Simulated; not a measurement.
# BiSb4O: a trial structure relaxed

Aim: relax a trial structure of BiSb4O and see where it ends.

Method: DFT PBE, scalar-relativistic, plane waves, PAW.

## Step 1: The structure to begin with

Symmetry: F-43m, No. 216, cubic system. Conventional cell: a = 8.464 Å, b = 8.464 Å, c = 8.464 Å, α = 90.00°, β = 90.00°, γ = 90.00°. Sb (site symmetry 3m) is surrounded by 6 Sb at 2.98 to 3.00 Å and 3 Bi at 3.51 Å and 3 O at 3.51 Å. Bi (site symmetry -43m) has 12 Sb at 3.51 Å and 4 O at 3.66 Å as nearest neighbours. O (site symmetry -43m) is surrounded by 12 Sb at 3.51 Å and 4 Bi at 3.66 Å.

As a file:

```cif
data_structure
_symmetry_space_group_name_H-M 'P 1'
_symmetry_Int_Tables_number 1
_cell_length_a 5.9847
_cell_length_b 5.9847
_cell_length_c 5.9847
_cell_angle_alpha 60.000
_cell_angle_beta 60.000
_cell_angle_gamma 60.000
_cell_volume 151.57
loop_
_atom_site_label
_atom_site_type_symbol
_atom_site_fract_x
_atom_site_fract_y
_atom_site_fract_z
_atom_site_occupancy
Sb1 Sb 0.12375 0.62542 0.62542 1
Sb2 Sb 0.62542 0.12375 0.62542 1
Sb3 Sb 0.62542 0.62542 0.12375 1
Sb4 Sb 0.62542 0.62542 0.62542 1
Bi1 Bi 0.00000 0.00000 0.00000 1
O1 O 0.25000 0.25000 0.25000 1
```

Recipe of the guess: species swapped into a database cell of TbInPt4 (F-43m, No. 216), with O on the Tb sites, Bi on the In sites and Sb on the Pt sites. Its size is a rough estimate.

## Step 2: A first look at the guess

Input file input.yaml:

```yaml
crystal:
  lattice:
    - [0.0, 4.23180755, 4.23180755]
    - [4.23180755, 0.0, 4.23180755]
    - [4.23180755, 4.23180755, 0.0]
  atoms:
    - { symbol: Sb, position: [0.12374508, 0.62541831, 0.62541831] }
    - { symbol: Sb, position: [0.62541831, 0.12374508, 0.62541831] }
    - { symbol: Sb, position: [0.62541831, 0.62541831, 0.12374508] }
    - { symbol: Sb, position: [0.62541831, 0.62541831, 0.62541831] }
    - { symbol: Bi, position: [0.0, 0.0, 0.0] }
    - { symbol: O, position: [0.25, 0.25, 0.25] }
basis:
  ecutwfc: 420
kpoints:
  mp_grid: { grid: [4, 4, 4] }
hamiltonian:
  xc: pbe
scf:
  occupations: { method: gaussian, width: 0.1 }
  lower_state_search: "off"
output:
  forces: true
  stress: true
  eigenvalues: true
```

Run with:

```
$ dft run input.yaml --threads 1 --pin off --max-ram 2560MiB --backend cpu --events-out ev --progress --plain --runs-dir out
```

Log, cut to the lines that bear on the results:

```text
Warning: RAYON_NUM_THREADS=1 ignored (pool sized by the plan → 1); use --threads N
[...]
Pseudopotentials: kind: paw
Pseudopotential: Sb, paw, valence charge 15, recommended cutoff 420 eV (normal), Sb.paw
Pseudopotential: Bi, paw, valence charge 15, recommended cutoff 420 eV (normal), Bi.paw
Pseudopotential: O, paw, valence charge 6, recommended cutoff 420 eV (normal), O.paw
Functional definition: PBE
[...]
Crystal: 6 atoms, lattice volume = 151.568 Å³
Basis set: ecut = 420 eV, 2975 PW (Γ), exchange–correlation on 90×90×90 points (8 copies of the dense FFT grid, shifted against one another)
Bands: 49, of which v1, the nominal top of the filled ones, is band 41 counted from 1 (40 counted from 0)
Symmetry: 24 space group operations
Space group: F-43m (ITA 216), of the structure as read, at distance tolerance 5.3e-5 Å
k-points: 8 of 64 (time reversal used)
[...]
SCF iter   1: F=—  HF=-38895.656582 eV  |F-HF|=—  |Δ(HF+E_count)|=         —  Δρ=6.32e-3  dr2=1.51e-1  ethr=1.77e-3  ⟨swp⟩=8.6  Hψ=1626  notcnv=0
[...]
SCF iter   7: F=-38895.636559 eV  HF=-38895.636559 eV  |F-HF|=8.13e-8  |Δ(HF+E_count)|=   3.00e-7  Δρ=8.76e-6  dr2=8.73e-8  ethr=1.23e-10  ⟨swp⟩=11.1  Hψ=1990  notcnv=0
[...]
SCF converged after 7 iterations
Free energy (F): -38895.636559 eV
[...]
E sigma→0 (E₀):  -38895.617051 eV
Entropy (-TS):   -0.039016 eV (-6.503 meV/atom)
Fermi energy:    10.364169 eV
[...]
--- Forces (eV/Å), atoms counted from 1 ---
  atom   1  Sb    -0.26490284     0.26490284     0.26490284
  atom   2  Sb     0.26490284    -0.26490284     0.26490284
  atom   3  Sb     0.26490284     0.26490284    -0.26490284
  atom   4  Sb    -0.26490284    -0.26490284    -0.26490284
  atom   5  Bi     0.00000000    -0.00000000     0.00000000
  atom   6  O     -0.00000000     0.00000000    -0.00000000
[...]
--- Stress (GPa, compression-positive) ---
        4.638608      -0.000000       0.000000
       -0.000000       4.638608      -0.000000
        0.000000      -0.000000       4.638608
  P = ⅓ Tr σ = 4.6386 GPa (46.386 kbar)
--- Band table (eV; the first three rows and the last of 8) ---
[...]
```

It took 4.6 s on 1 thread of Intel Xeon Platinum 8259CL at 2.50GHz (Skylake/Cascade Lake), shared host; peak memory 0.46 GiB.

From the probe: pressure 4.6 GPa, largest force 0.46 eV/Å, gap on this mesh none (metal). A guess like this is first relaxed loosely on the coarse mesh.

## Step 3: Coarse relaxation

input.yaml: that of step 2 with these lines changed.

```diff
@@ -25 +25,6 @@
   eigenvalues: true
+relax:
+  adjacent_minimum: "off"
+  f_tol: 0.04
+  max_steps: 70
+  cell: { stress_tol: 0.4 }
```

Run with:

```
$ dft run input.yaml --threads 1 --pin off --max-ram 2560MiB --backend cpu --events-out ev --progress --plain --runs-dir out
```

Log:

```text
Warning: RAYON_NUM_THREADS=1 ignored (pool sized by the plan → 1); use --threads N
Engine: dft, x86_64-unknown-linux-gnu
[... 5 set-up lines as earlier in the session ...]
  parameter kappa = 0.804
  parameter beta = 0.06672455060314922
  exchange = pbe_x(kappa = kappa, mu = beta*pi^2/3)
  correlation = pbe_c(beta = beta)
Crystal: 6 atoms, lattice volume = 151.568 Å³
Basis set: ecut = 420 eV, 2975 PW (Γ), exchange–correlation on 90×90×90 points (8 copies of the dense FFT grid, shifted against one another)
Bands: 49, of which v1, the nominal top of the filled ones, is band 41 counted from 1 (40 counted from 0)
[... 2 set-up lines as earlier in the session ...]
k-points: 8 of 64 (time reversal used)
Non-local potential: Sb, projectors of the file, l = 0: 2, l = 1: 2, l = 2: 2, l = 3: 2
Non-local potential: Bi, projectors of the file, l = 0: 2, l = 1: 2, l = 2: 2, l = 3: 2
Non-local potential: O, projectors of the file, l = 0: 2, l = 1: 2, l = 2: 1
PAW form: soft (Blöchl's): semilocal exchange-correlation on the pseudo side does not see the compensation charge
PAW one-centre angular grid: Sb, 590 points (default); XC on 64 Gauss nodes
PAW one-centre angular grid: Bi, 590 points (default); XC on 64 Gauss nodes
PAW one-centre angular grid: O, 110 points (default); XC on 64 Gauss nodes
Initial density: superposition of atomic densities (neutral atoms: chi_scale 0, normalization atom), corrected by the library's trained network
Initial wavefunctions: pseudopotential atomic-orbital guess
Functional: x = pbe(κ = 0.804, μ = 0.2195149727645171), c = pbe(β = 0.06672455060314922)
SCF iter   1: F=—  HF=-38895.656582 eV  |F-HF|=—  |Δ(HF+E_count)|=         —  Δρ=6.32e-3  dr2=1.51e-1  ethr=1.77e-3  ⟨swp⟩=8.6  Hψ=1626  notcnv=0
preconditioner: auto → Resta (q_TF=auto, 2.458 Å⁻¹)  ε∞=5.4  [insulator: Δε(μ)=0.126 eV  Ē_g=8.014 eV  σ=0.100 eV  W_gap=0.57  n_scr=26 (ndim 8)  ℏωp=16.8 eV  f_vac=0.000  D(μ)=8.64/eV (n_scr^D=64)  ε∞_Penn≈5.4]
SCF iter   2: F=—  HF=-38895.641007 eV  |F-HF|=—  |Δ(HF+E_count)|=   1.56e-2  Δρ=3.34e-3  dr2=4.25e-2  ethr=1.86e-4  ⟨swp⟩=1.0  Hψ=456  notcnv=0  defer=1
SCF iter   3: F=—  HF=-38895.636803 eV  |F-HF|=—  |Δ(HF+E_count)|=   4.20e-3  Δρ=8.18e-4  dr2=6.68e-4  ethr=5.25e-5  ⟨swp⟩=2.4  Hψ=496  notcnv=0  defer=2
SCF iter   4: F=—  HF=-38895.636486 eV  |F-HF|=—  |Δ(HF+E_count)|=   3.17e-4  Δρ=3.25e-4  dr2=1.62e-4  ethr=8.25e-7  ⟨swp⟩=2.0  Hψ=686  notcnv=0  defer=2
SCF iter   5: F=—  HF=-38895.636499 eV  |F-HF|=—  |Δ(HF+E_count)|=   1.35e-5  Δρ=1.13e-4  dr2=2.16e-5  ethr=2.00e-7  ⟨swp⟩=2.0  Hψ=705  notcnv=0  defer=2
SCF iter   6: F=—  HF=-38895.636559 eV  |F-HF|=—  |Δ(HF+E_count)|=   6.02e-5  Δρ=2.65e-5  dr2=9.83e-7  ethr=2.67e-8  ⟨swp⟩=2.0  Hψ=653  notcnv=0  defer=2
SCF iter   7: F=-38895.636559 eV  HF=-38895.636559 eV  |F-HF|=8.14e-8  |Δ(HF+E_count)|=   3.00e-7  Δρ=8.76e-6  dr2=8.73e-8  ethr=1.23e-10  ⟨swp⟩=11.1  Hψ=1995  notcnv=0
SCF 1 converged in 7 iterations: F = -38895.636559 eV  dr2 = 8.73e-8
relax step   1: F+E_penalty+E_count = -38895.63655881 eV  Δ(F+E_penalty+E_count) = +0.000e0 eV  max|allowed force component| = 2.649e-1 eV/Å  Δτ_max = 0.0000 Å  P = +4.639 GPa  Ω = 151.568 Å³  (7 SCF iters, dr2 threshold 1.00e-7 eV, accepted)
Crystal: 6 atoms, lattice volume = 172.485 Å³
Basis set: ecut = 420 eV, 3383 PW (Γ), exchange–correlation on 90×90×90 points (8 copies of the dense FFT grid, shifted against one another)
Initial density: handed on by an earlier stage of this run
Initial wavefunctions: those handed on with the density
iter 1 solved again at ethr=1.78e-3 eV; its pass at ethr=3.10e-3 eV (dr2=1.44e0 eV) is discarded
SCF iter   1: F=—  HF=-38895.831210 eV  |F-HF|=—  |Δ(HF+E_count)|=         —  Δρ=2.06e-2  dr2=1.39e0  ethr=1.78e-3  ⟨swp⟩=1.1  Hψ=2182  notcnv=0
preconditioner: auto → Kerker (q_TF=auto, 2.405 Å⁻¹)  [metal: Δε(μ)=0.067 eV  Ē_g=7.457 eV  σ=0.100 eV  W_gap=0.36  n_scr=50 (ndim 8)  ℏωp=15.7 eV  f_vac=0.000  D(μ)=6.86/eV (n_scr^D=58)]
SCF iter   2: F=—  HF=-38895.771470 eV  |F-HF|=—  |Δ(HF+E_count)|=   5.97e-2  Δρ=8.46e-3  dr2=2.70e-1  ethr=1.72e-3  ⟨swp⟩=1.0  Hψ=392  notcnv=0
SCF iter   3: F=—  HF=-38895.757425 eV  |F-HF|=—  |Δ(HF+E_count)|=   1.40e-2  Δρ=1.95e-3  dr2=9.90e-3  ethr=3.34e-4  ⟨swp⟩=1.0  Hψ=392  notcnv=0
SCF iter   4: F=—  HF=-38895.757285 eV  |F-HF|=—  |Δ(HF+E_count)|=   1.40e-4  Δρ=1.13e-3  dr2=4.85e-3  ethr=1.22e-5  ⟨swp⟩=2.0  Hψ=554  notcnv=0
SCF iter   5: F=—  HF=-38895.757090 eV  |F-HF|=—  |Δ(HF+E_count)|=   1.96e-4  Δρ=3.39e-4  dr2=5.81e-4  ethr=5.99e-6  ⟨swp⟩=1.0  Hψ=382  notcnv=0
SCF iter   6: F=—  HF=-38895.757112 eV  |F-HF|=—  |Δ(HF+E_count)|=   2.24e-5  Δρ=5.37e-5  dr2=1.16e-5  ethr=7.17e-7  ⟨swp⟩=1.0  Hψ=382  notcnv=0
SCF iter   7: F=—  HF=-38895.757112 eV  |F-HF|=—  |Δ(HF+E_count)|=   1.64e-7  Δρ=2.76e-5  dr2=3.80e-6  ethr=1.43e-8  ⟨swp⟩=2.4  Hψ=568  notcnv=0
SCF iter   8: F=-38895.757112 eV  HF=-38895.757112 eV  |F-HF|=3.73e-8  |Δ(HF+E_count)|=   1.18e-7  Δρ=3.86e-6  dr2=6.61e-8  ethr=7.41e-10  ⟨swp⟩=7.2  Hψ=1539  notcnv=0
SCF 2 converged in 8 iterations: F = -38895.757112 eV  dr2 = 6.61e-8
relax step   2: F+E_penalty+E_count = -38895.75711196 eV  Δ(F+E_penalty+E_count) = -1.206e-1 eV  max|allowed force component| = 1.179e-1 eV/Å  Δτ_max = 0.0502 Å  P = -2.448 GPa  Ω = 172.485 Å³  energy of the carried Pulay correction = -1.401e-2 eV  (8 SCF iters, dr2 threshold 6.00e-7 eV, accepted)
Crystal: 6 atoms, lattice volume = 165.427 Å³
Basis set: ecut = 420 eV, 3287 PW (Γ), exchange–correlation on 90×90×90 points (8 copies of the dense FFT grid, shifted against one another)
iter 1 solved again at ethr=7.17e-5 eV; its pass at ethr=3.10e-3 eV (dr2=5.81e-2 eV) is discarded
SCF iter   1: F=—  HF=-38895.832907 eV  |F-HF|=—  |Δ(HF+E_count)|=         —  Δρ=4.30e-3  dr2=5.86e-2  ethr=7.17e-5  ⟨swp⟩=1.1  Hψ=1836  notcnv=0
preconditioner: auto → Resta (q_TF=auto, 2.422 Å⁻¹)  ε∞=5.5  [insulator: Δε(μ)=0.150 eV  Ē_g=7.596 eV  σ=0.100 eV  W_gap=0.56  n_scr=50 (ndim 8)  ℏωp=16.1 eV  f_vac=0.000  D(μ)=6.95/eV (n_scr^D=58)  ε∞_Penn≈5.5]
SCF iter   2: F=—  HF=-38895.830340 eV  |F-HF|=—  |Δ(HF+E_count)|=   2.57e-3  Δρ=1.90e-3  dr2=1.12e-2  ethr=7.17e-5  ⟨swp⟩=1.0  Hψ=392  notcnv=0
SCF iter   3: F=—  HF=-38895.829762 eV  |F-HF|=—  |Δ(HF+E_count)|=   5.78e-4  Δρ=1.99e-4  dr2=7.34e-5  ethr=1.39e-5  ⟨swp⟩=1.0  Hψ=392  notcnv=0
SCF iter   4: F=—  HF=-38895.829868 eV  |F-HF|=—  |Δ(HF+E_count)|=   1.06e-4  Δρ=5.01e-5  dr2=6.58e-6  ethr=9.06e-8  ⟨swp⟩=2.0  Hψ=518  notcnv=0
iter 5 did not close the SCF: its close was put off for the readings that it lacked (scf_convergence_deferred on its scf_iter line)
SCF iter   5: F=-38895.829869 eV  HF=-38895.829869 eV  |F-HF|=1.71e-9  |Δ(HF+E_count)|=   6.78e-7  Δρ=1.46e-5  dr2=4.22e-7  ethr=8.13e-9  ⟨swp⟩=2.9  Hψ=715  notcnv=0
SCF iter   6: F=-38895.829869 eV  HF=-38895.829869 eV  |F-HF|=2.40e-9  |Δ(HF+E_count)|=   1.15e-7  Δρ=3.90e-6  dr2=2.99e-8  ethr=5.21e-10  ⟨swp⟩=3.9  Hψ=1602  notcnv=0
SCF 3 converged in 6 iterations: F = -38895.829869 eV  dr2 = 2.99e-8
relax step   3: F+E_penalty+E_count = -38895.82986915 eV  Δ(F+E_penalty+E_count) = -7.276e-2 eV  max|allowed force component| = 2.139e-2 eV/Å  Δτ_max = 0.0090 Å  P = -0.355 GPa  Ω = 165.427 Å³  energy of the carried Pulay correction = -9.487e-3 eV  (6 SCF iters, dr2 threshold 6.00e-7 eV, accepted)
Initial wavefunctions: pseudopotential atomic-orbital guess (no wavefunctions were taken with the density)
iter 1 solved again at ethr=1.29e-6 eV; its pass at ethr=3.10e-3 eV (dr2=1.04e-3 eV) is discarded
SCF iter   1: F=—  HF=-38895.841198 eV  |F-HF|=—  |Δ(HF+E_count)|=         —  Δρ=4.98e-4  dr2=1.43e-4  ethr=1.29e-6  ⟨swp⟩=3.1  Hψ=2498  notcnv=0
preconditioner: auto → Resta (q_TF=auto, 2.422 Å⁻¹)  ε∞=5.5  [insulator: Δε(μ)=0.151 eV  Ē_g=7.605 eV  σ=0.100 eV  W_gap=0.55  n_scr=50 (ndim 8)  ℏωp=16.1 eV  f_vac=0.000  D(μ)=6.79/eV (n_scr^D=58)  ε∞_Penn≈5.5]
SCF iter   2: F=—  HF=-38895.842226 eV  |F-HF|=—  |Δ(HF+E_count)|=   1.03e-3  Δρ=2.35e-4  dr2=2.47e-5  ethr=1.76e-7  ⟨swp⟩=2.0  Hψ=515  notcnv=0
SCF iter   3: F=—  HF=-38895.842601 eV  |F-HF|=—  |Δ(HF+E_count)|=   3.75e-4  Δρ=1.93e-5  dr2=1.20e-7  ethr=3.05e-8  ⟨swp⟩=2.0  Hψ=517  notcnv=0
SCF iter   4: F=—  HF=-38895.842647 eV  |F-HF|=—  |Δ(HF+E_count)|=   4.63e-5  Δρ=4.19e-6  dr2=1.69e-8  ethr=1.48e-10  ⟨swp⟩=2.0  Hψ=561  notcnv=0
iter 5 did not close the SCF: its close was put off for the readings that it lacked (scf_convergence_deferred on its scf_iter line)
SCF iter   5: F=-38895.842647 eV  HF=-38895.842647 eV  |F-HF|=7.35e-10  |Δ(HF+E_count)|=   3.02e-8  Δρ=8.21e-7  dr2=8.98e-10  ethr=2.09e-11  ⟨swp⟩=2.0  Hψ=517  notcnv=0
SCF iter   6: F=-38895.842647 eV  HF=-38895.842647 eV  |F-HF|=1.46e-11  |Δ(HF+E_count)|=  9.17e-10  Δρ=1.77e-7  dr2=4.24e-11  ethr=1.11e-12  ⟨swp⟩=3.0  Hψ=1459  notcnv=0
SCF 4 converged in 6 iterations: F = -38895.842647 eV  dr2 = 4.24e-11
relax step   4: F+E_penalty+E_count = -38895.84264723 eV  Δ(F+E_penalty+E_count) = -1.278e-2 eV  max|allowed force component| = 2.166e-2 eV/Å  Δτ_max = 0.0000 Å  P = -0.271 GPa  Ω = 165.427 Å³  stress off target by 2.71e-1 GPa  SCF on the basis re-selected at this cell (its energy is not comparable with the rows above)  (6 SCF iters)
basis re-selected at this cell: Δ(F+E_penalty+E_count) = -1.278e-2 eV, ΔP = +0.083 GPa vs the last step (what re-selecting the basis moved, of the pressure what is left beyond the Pulay correction that the steps carried, after the strain that the cell walked since its last selection, with what the two solves' SCF thresholds leave and, on support functions, any second-order correction that the steps lacked; it is no measure of the basis error at this ecutwfc). This SCF's stress stands 2.71e-1 GPa from its target on what of the cell is left free (relax.cell.stress_tol is 4.00e-1 GPa) and its largest allowed force component is 2.17e-2 eV/Å (relax.f_tol is 4.00e-2 eV/Å): within both
SCF converged after 6 iterations
Free energy (F): -38895.842647 eV
Harris-Foulkes:  -38895.842647 eV  (|F-HF|=1.46e-11)
Internal energy: -38895.808660 eV  (E = F + TS)
E sigma→0 (E₀):  -38895.825654 eV
Entropy (-TS):   -0.033987 eV (-5.664 meV/atom)
Fermi energy:    9.093034 eV
--- Per-component energies (eV) ---
  E_band       = -822.958433
  E_kinetic    = 1294.020875
  E_local      = -8342.695942  (includes V_loc(G=0)·N_el)
  E_nonlocal   = 2055.826846
  E_hartree    = 3540.179847
  E_xc         = -775.546726
  E_vxc        = -618.568278  (∫ρ·V_xc dr)
  E_paw        = -29117.730662  (= ΣΔE_a)
  E_vpaw       = -2291.903978  (= ΣTr[D̂ρ^β])
  E_aug_tail   = 0.001825  (compensation charges beyond the density's cutoff)
  E_ewald      = -7549.864724
  E_smearing   = -0.033987  (= −TS)
  E_closure    = 0.000000  (closes the sum)
  Σ components = -38895.842647   (vs F -38895.842647, Δ=0.00e0)
--- Forces (eV/Å), atoms counted from 1 ---
  atom   1  Sb    -0.02166275     0.02166275     0.02166275
  atom   2  Sb     0.02166275    -0.02166275     0.02166275
  atom   3  Sb     0.02166275     0.02166275    -0.02166275
  atom   4  Sb    -0.02166275    -0.02166275    -0.02166275
  atom   5  Bi     0.00000000     0.00000000    -0.00000000
  atom   6  O      0.00000000     0.00000000     0.00000000
  max |Σ_I F_I| component: 1.11e-16 eV/Å
--- Stress (GPa, compression-positive) ---
       -0.271277       0.000000       0.000000
        0.000000      -0.271277      -0.000000
        0.000000      -0.000000      -0.271277
  P = ⅓ Tr σ = -0.2713 GPa (-2.713 kbar)
--- Band table (eV; the first three rows and the last of 8) ---
  k-point 0: bands = ["-20.1549", "-20.1137", "-20.1137", "-20.1082", "-20.1082", "-20.1082", "-20.0293", "-20.0293", "-20.0293", "-19.9860", "-19.9860", "-19.9860", "-19.9795", "-19.9795", "-19.9489", "-19.9489", "-19.9489", "-19.9006", "-19.9006", "-19.9006", "-14.1193", "-14.1193", "-14.1181", "-14.1181", "-14.1181", "-6.0725", "-3.5211", "-0.8908", "1.4639", "1.4639", "1.4639", "2.8365", "4.9586", "4.9586", "4.9586", "7.0089", "7.0089", "7.8443", "7.8443", "7.8443", "9.8176", "9.8176", "9.8176", "13.1077", "13.1077", "13.1077", "13.5920", "14.6366", "14.6366"]
  k-point 1: bands = ["-20.1405", "-20.1099", "-20.1099", "-20.0994", "-20.0850", "-20.0850", "-20.0292", "-20.0242", "-20.0242", "-19.9910", "-19.9910", "-19.9861", "-19.9815", "-19.9815", "-19.9721", "-19.9532", "-19.9532", "-19.9222", "-19.9222", "-19.9006", "-14.1193", "-14.1193", "-14.1180", "-14.1179", "-14.1179", "-6.0596", "-3.2415", "-1.2316", "0.3038", "1.3398", "1.3398", "3.8200", "5.2292", "5.2292", "6.2279", "6.7563", "6.7563", "8.3732", "8.6762", "8.6762", "8.9385", "9.9469", "9.9469", "11.6212", "11.6212", "12.5303", "13.1849", "14.4222", "14.4222"]
  k-point 2: bands = ["-20.1302", "-20.1081", "-20.1081", "-20.0739", "-20.0435", "-20.0435", "-20.0288", "-20.0161", "-20.0161", "-20.0082", "-20.0016", "-20.0016", "-19.9861", "-19.9848", "-19.9848", "-19.9756", "-19.9756", "-19.9380", "-19.9380", "-19.9006", "-14.1193", "-14.1193", "-14.1180", "-14.1178", "-14.1178", "-6.0472", "-2.6525", "-2.0076", "-0.1851", "1.2326", "1.2326", "4.3182", "5.2345", "5.2345", "7.7785", "7.7785", "7.8694", "8.3108", "8.3108", "8.8874", "8.9492", "9.6511", "9.6511", "10.1666", "11.3797", "11.3797", "13.2667", "14.1224", "14.2092"]
  k-point 7: bands = ["-20.0994", "-20.0938", "-20.0924", "-20.0790", "-20.0546", "-20.0444", "-20.0243", "-20.0163", "-20.0141", "-20.0086", "-20.0037", "-19.9993", "-19.9961", "-19.9846", "-19.9830", "-19.9812", "-19.9574", "-19.9504", "-19.9429", "-19.9388", "-14.1195", "-14.1192", "-14.1181", "-14.1178", "-14.1176", "-6.0412", "-2.1117", "-1.8106", "-1.4675", "0.8792", "1.2664", "5.1867", "5.5999", "6.6677", "7.4484", "7.9059", "7.9632", "7.9891", "8.1741", "8.5882", "9.2299", "9.4676", "9.8671", "10.9031", "11.4141", "11.5186", "11.7067", "12.1949", "12.2250"]
--- Relaxed structure (3 steps of the walk, 3 accepted, 1 SCFs on fresh bases) ---
  F+E_penalty+E_count = -38895.84264723 eV   max|allowed force component| = 2.166e-2 eV/Å   (the final SCF, on the basis selected at the relaxed cell)
  cell:  # Å, volume = 165.4267 Å³
    - [-1.6559959106910608e-34, 4.3570432828432635, 4.3570432828432635]
    - [4.3570432828432635, 1.0190744065791185e-34, 4.3570432828432635]
    - [4.3570432828432635, 4.3570432828432635, -6.58576835251755e-33]
  atoms:
    - { symbol: Sb, position: [0.13587204762548855, 0.6213759841248373, 0.6213759841248373] }
    - { symbol: Sb, position: [0.6213759841248373, 0.13587204762548855, 0.6213759841248373] }
    - { symbol: Sb, position: [0.6213759841248373, 0.6213759841248373, 0.13587204762548855] }
    - { symbol: Sb, position: [0.6213759841248373, 0.6213759841248373, 0.6213759841248373] }
    - { symbol: Bi, position: [-2.122412087901457e-17, -2.1258281291074124e-17, -2.156572499961011e-17] }
    - { symbol: O, position: [0.25, 0.25, 0.25] }
```

Wall time 22 s (1 thread of Intel Xeon Platinum 8259CL at 2.50GHz (Skylake/Cascade Lake), shared host); peak memory 0.49 GiB.

Step by step:

| step | E - E(step 1) (eV/cell) | largest force component (eV/Å) | pressure (GPa) | volume (Å³) |
| --- | --- | --- | --- | --- |
| 1 | 0.0000 | 0.2649 | 4.64 | 151.57 |
| 2 | -0.1206 | 0.1179 | -2.45 | 172.49 |
| 3 | -0.1933 | 0.0214 | -0.35 | 165.43 |
| 4 | -0.2061 | 0.0217 | -0.27 | 165.43 |

Step 1 is the start. Step 4 repeats the geometry before it on a plane-wave basis chosen anew for that cell, so its energy need not be comparable with the rows above.

Lengths and angles in the start's conventional setting:

|  | before | after | change |
| --- | --- | --- | --- |
| a (Å) | 8.464 | 8.714 | +3.0 % |
| b (Å) | 8.464 | 8.714 | +3.0 % |
| c (Å) | 8.464 | 8.714 | +3.0 % |
| volume (Å³/atom) | 25.26 | 27.57 | +9.1 % |
| shortest distance (Å) | 2.982 | 2.992 | +0.3 % |
| space group (0.01 Å) | F-43m | F-43m | same |

Forces and stress were held to the start's 24 operations: a distortion of lower symmetry was not tested.

[end of part 1 of 2]
